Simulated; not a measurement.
**In⁺ in [Kr] 4d10 5s2: an all-electron calculation**

Wanted: eigenvalues, radial structure and energy terms of the indium ion In+.

Method: Dirac Kohn-Sham, PBE, spin-unpolarised, spherical densities, point nucleus. Code: a radial shooting solver on a logarithmic mesh, Libxc functionals.

## Step 1: Starting point

```
element       : indium (Z = 49)
charge        : +1
electrons     : 48
configuration : [Kr] 4d10 5s2
```

Outer shells as boxes (Hund's rule):

In⁺
```
[Kr] core
4d [↑↓][↑↓][↑↓][↑↓][↑↓]
5s [↑↓]
```

## Step 2: The run

The run's settings:

```text
Z 49
configuration [Kr] 4d10 5s2
relativity Dirac
functional pbe,pbe
spin unpolarised
j_filling energy
nucleus point
c 137.035999084
```

On the command line:

```bash
$ python run_ks.py task.json out
```

The same process makes all the runs of this session.

Q: Predict the outcome of this run.

As calculated:

```
                        quantity                   value
                    total energy     -5883.01701 hartree
exchange-correlation share of it                  2.72 %
                            −T/E                  1.0508
          highest occupied level       5s1/2, -14.923 eV
    most extended occupied level  5s1/2, <r> = 2.48 bohr
 radius at density 0.001 e/bohr³               3.99 bohr
    maxima of the radial density                       4
         ionisation energy, NIST        18.870 (exp.) eV
```

What this shows: 5 principal shells are occupied and 4 maxima appear in the radial density; where shells overlap, one shows as a shoulder or not at all. −T/E is 1.051: with relativity the kinetic term as defined here no longer equals −E. The top level binds by 14.923 eV, 79 % of the NIST ionisation energy of 18.870 eV; the potential of a semilocal functional falls off too fast, so its top eigenvalue is too shallow. 

**Sources of the measured values.**

From NIST: ionisation energy of In⁺ 18.8704 eV.

The run behind this took 0.17 s (wall time) on one thread (processor not recorded).
